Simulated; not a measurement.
**C₃H₄SSi: reading failed and doubtful runs**

3 inputs were typed for C₃H₄SSi. Each is run as it stands; the log then has to tell whether the result can be used.

Method: the settings change from run to run; program: unnamed code, Gaussian basis.

## 1. The geometry

An earlier PBE0-D4 in a triple-zeta def2 set relaxation fixed the geometry.

SMILES `C#C[SiH]1CS1`, 9 atoms, charge 0, spin multiplicity 1.

Atoms are counted from 1 here; the program's logs count them from 0.

Bond lengths: C1–C2 1.206 Å, C1–H6 1.066 Å, C2–Si3 1.807 Å, Si3–C4 1.835 Å, Si3–S5 2.081 Å, Si3–H7 1.474 Å, C4–S5 1.866 Å, C4–H8 1.086 Å, C4–H9 1.086 Å. Angles: C2–C1–H6 179.7°, C1–C2–Si3 179.0°, C2–Si3–C4 119.2°, C2–Si3–S5 119.4°, C2–Si3–H7 111.8°, C4–Si3–S5 56.5°, C4–Si3–H7 120.4°, S5–Si3–H7 119.4°, Si3–C4–S5 68.4°, Si3–C4–H8 119.5°, Si3–C4–H9 120.1°, S5–C4–H8 113.1°, S5–C4–H9 113.3°, H8–C4–H9 113.8°, Si3–S5–C4 55.1°.

Coordinates:

| atom | x (Å) | y (Å) | z (Å) |
| --- | --- | --- | --- |
| C1 | -0.9093 | -2.0512 | 1.3416 |
| C2 | -0.7063 | -0.9866 | 0.8121 |
| Si3 | -0.4324 | 0.6144 | 0.0197 |
| C4 | 1.0133 | 0.8294 | -1.0898 |
| S5 | 1.2487 | 1.7318 | 0.5266 |
| H6 | -1.0829 | -2.9928 | 1.8108 |
| H7 | -1.7017 | 1.3070 | -0.2673 |
| H8 | 1.7105 | 0.0081 | -1.2243 |
| H9 | 0.9489 | 1.4935 | -1.9465 |

## 2. Attempt 1

in.yaml

```yaml
crystal:
  periodic: [false, false, false]
  atoms:
    - {symbol: C, position_ang: [-2.017431, -4.584374, 3.000170]}
    - {symbol: C, position_ang: [-1.502766, -2.182988, 1.739481]}
    - {symbol: Si, position_ang: [-0.892323, 1.254857, 0.115315]}
    - {symbol: C, position_ang: [2.134224, 1.935361, -2.374208]}
    - {symbol: S, position_ang: [2.721328, 3.764089, 1.186822]}
    - {symbol: H, position_ang: [-2.492979, -6.580609, 3.963287]}
    - {symbol: H, position_ang: [-3.669032, 2.807690, -0.458427]}
    - {symbol: H, position_ang: [3.737140, 0.068723, -2.709910]}
    - {symbol: H, position_ang: [2.194381, 3.378033, -4.330529]}
basis:
  gaussian: {orbitals: ANO-RCC-VTZP, final_grid: {core_spheres: 8, valence_spheres: 7, degree: 23}, point_charges: [{charge: 0.50, position_ang: [5.453, 0.827, -0.268]}]}
hamiltonian: {xc: {name: BLYP}, pseudopotentials: {relativity: scalar}}
output: {forces: true}
```

Launch:

```bash
dft run in.yaml --threads 2 --pin off --events-out ev --progress --plain --max-ram 4352MiB
```

What it wrote:

```text
Functional definition: BLYP
  name "BLYP"
  cite "Becke, Phys. Rev. A 38, 3098 (1988) doi:10.1103/PhysRevA.38.3098"
  cite "Lee, Yang & Parr, Phys. Rev. B 37, 785 (1988) doi:10.1103/PhysRevB.37.785"
  parameter beta = 0.0042
  parameter a = 0.04918
  parameter b = 0.132
  parameter c = 0.2533
  parameter d = 0.349
  exchange = b88_x(beta = beta)
  correlation = lyp_c(a = a, b = b, c = c, d = d)
1526 factors; their error is unknown
mean field evaluation 1: about -21822.4078 eV, gradient 8.2e1 eV
mean field evaluation 2: about -20903.7275 eV, gradient 3.3e2 eV
mean field evaluation 4: about -21049.5106 eV, gradient 2.5e2 eV
mean field evaluation 8: about -21897.5115 eV, gradient 1.1e1 eV
mean field evaluation 16: about -21899.7393 eV, gradient 5.0e-1 eV
mean field evaluation 32: about -21899.6730 eV, gradient 4.6e-3 eV
mean field evaluation 64: about -21899.6631 eV, gradient 4.9e-1 eV
mean field evaluation 96: about -21899.4193 eV, gradient 1.9e0 eV
mean field evaluation 128: about -21899.0422 eV, gradient 7.9e0 eV
Error: SIGTERM received: run cancelled behind 136 evaluations of the mean field
```

It took 91 s on 2 threads of AMD EPYC, shared host.

**Diagnosis.** Time ran out. The geometry is stretched to more than twice its size. The shortest distance is 2.27 Å (C1–H6), against 1.07 Å in the relaxed molecule. Its coordinates are also moved off the relaxed structure. Fix: use the relaxed coordinates, and remove the point charge.

## 3. Attempt 2

in.yaml

```yaml
crystal:
  periodic: [false, false, false]
  atoms:
    - {symbol: C, position_ang: [-0.909317, -2.051166, 1.341560]}
    - {symbol: C, position_ang: [-0.706339, -0.986610, 0.812101]}
    - {symbol: Si, position_ang: [-0.432448, 0.614370, 0.019737]}
    - {symbol: C, position_ang: [1.013344, 0.829442, -1.089783]}
    - {symbol: S, position_ang: [1.248661, 1.731789, 0.526577]}
    - {symbol: H, position_ang: [-1.082919, -2.992752, 1.810796]}
    - {symbol: H, position_ang: [-1.701738, 1.307028, -0.267259]}
    - {symbol: H, position_ang: [1.710492, 0.008147, -1.224278]}
    - {symbol: H, position_ang: [0.948863, 1.493451, -1.946452]}
basis:
  gaussian: {orbitals: def2-mTZVPP}
total_charge: 1
magnetization: {spin_polarized: true, initial_magnetization: 1}
hamiltonian: {xc: {name: HF}}
correlation: {method: mp2, frozen_orbitals: {C: 9}}
scf: {lower_state_search: light}
output: {forces: true}
```

The command is unchanged.

What it wrote:

```text
Functional definition: HF
  name "HF"
  cite "Fock, Z. Phys. 61, 126 (1930) doi:10.1007/BF01340294"
  parent pbe
  exchange = exact_x
  correlation = 0
Error: "frozen_orbitals" has no count for Si
```

Run time: 0.16 s. Hardware: 2 threads of AMD EPYC, shared host.

What is wrong: Refused before any calculation. Frozen orbitals are typed for one element alone, and the program wants a count for each. It also asks for charge 1 and multiplicity 2, another species or state than the molecule above. Cure: leave frozen_orbitals out, or give every element a count that its core really has, and set charge and spin to those of the species named.

## 4. Attempt 3

in.yaml

```yaml
crystal:
  periodic: [false, false, false]
  atoms:
    - {symbol: C, position_ang: [-0.859260, -2.023327, 1.426404]}
    - {symbol: C, position_ang: [-0.791326, -1.045945, 0.893067]}
    - {symbol: Si, position_ang: [-0.436318, 0.558036, -0.030298]}
    - {symbol: C, position_ang: [0.964089, 0.720823, -1.236972]}
    - {symbol: S, position_ang: [1.141354, 1.816499, 0.470584]}
    - {symbol: H, position_ang: [-1.026746, -3.104607, 1.896005]}
    - {symbol: H, position_ang: [-1.567043, 1.185225, -0.280588]}
    - {symbol: H, position_ang: [1.682091, -0.117871, -1.144559]}
    - {symbol: H, position_ang: [1.070922, 1.506222, -1.865598]}
basis:
  gaussian: {orbitals: pcseg-2}
magnetization: {spin_polarized: true, initial_magnetization: 2}
hamiltonian: {xc: {name: PBE0-DH}}
relax: {f_tol: 0.0001, max_steps: 2}
output: {forces: true}
```

The command is unchanged.

What it wrote:

```text
Functional definition: PBE0-DH
  name "PBE0-DH"
  cite "Brémond & Adamo, J. Chem. Phys. 135, 024106 (2011) doi:10.1063/1.3604569"
  cite "Perdew, Burke & Ernzerhof, Phys. Rev. Lett. 77, 3865 (1996) doi:10.1103/PhysRevLett.77.3865"
  parameter a = 1/2
  parameter c = 1/8
  exchange = (1 - a)*pbe_x + a*exact_x
  correlation = (1 - c)*pbe_c + c*(mp2_os + mp2_ss)
1437 factors; integrals over basis functions are off by at most 4.4e-4 eV
mean field evaluation 1: about -21858.4541 eV, gradient 4.4e1 eV
mean field evaluation 2: about -21858.8390 eV, gradient 4.4e1 eV
mean field evaluation 4: about -21867.9352 eV, gradient 6.7e0 eV
mean field evaluation 8: about -21868.3509 eV, gradient 8.3e-1 eV
mean field evaluation 16: about -21868.4041 eV, gradient 2.9e-2 eV
mean field evaluation 32: about -21868.4041 eV, gradient 1.1e-4 eV
mean field evaluation 64: about -21867.9692 eV, gradient 6.7e0 eV
mean field -21868.40414118 eV, -803.6490292515 hartree, gradient 8.1e-6 eV, S^2 2.013462; 7 other end points of the search recorded, 0 dependent functions left out
13 core orbitals not correlated: weight in the atoms' cores, before any rotation towards them, 1.000 or more for the frozen orbitals, at most 0.000 for the correlated occupied ones
reference -21868.40416717 eV, -803.6490302069 hartree; 14, 12 occupied and 187, 189 virtual orbitals, 1437 factors
second order -23.92577242 eV of doubles, -0.00000000 eV of singles
the calculation of the forces begins
Error: SIGTERM received: run cancelled behind 69 evaluations of the mean field
```

Wall time 1.7 min (2 threads of AMD EPYC, shared host).

What is wrong: The run was stopped at its time limit, after 69 evaluations of the mean field. In the input, relax.max_steps is 2. The input also asks for charge 0 and multiplicity 3, not those of the species named; set them back first.

## 5. Summary

| attempt | level | ended | cause | time |
| --- | --- | --- | --- | --- |
| 1 | BLYP/ANO-RCC-VTZP | timeout | the geometry is stretched to more than twice its size | 91 s |
| 2 | MP2/def2-mTZVPP | refused | frozen orbitals are typed for one element alone, and the program wants a count for each | 0.16 s |
| 3 | PBE0-DH/pcseg-2 | timeout | the time limit | 1.7 min |

**Reading.** 2 timeout, 1 refused. A refusal costs next to no computing time.
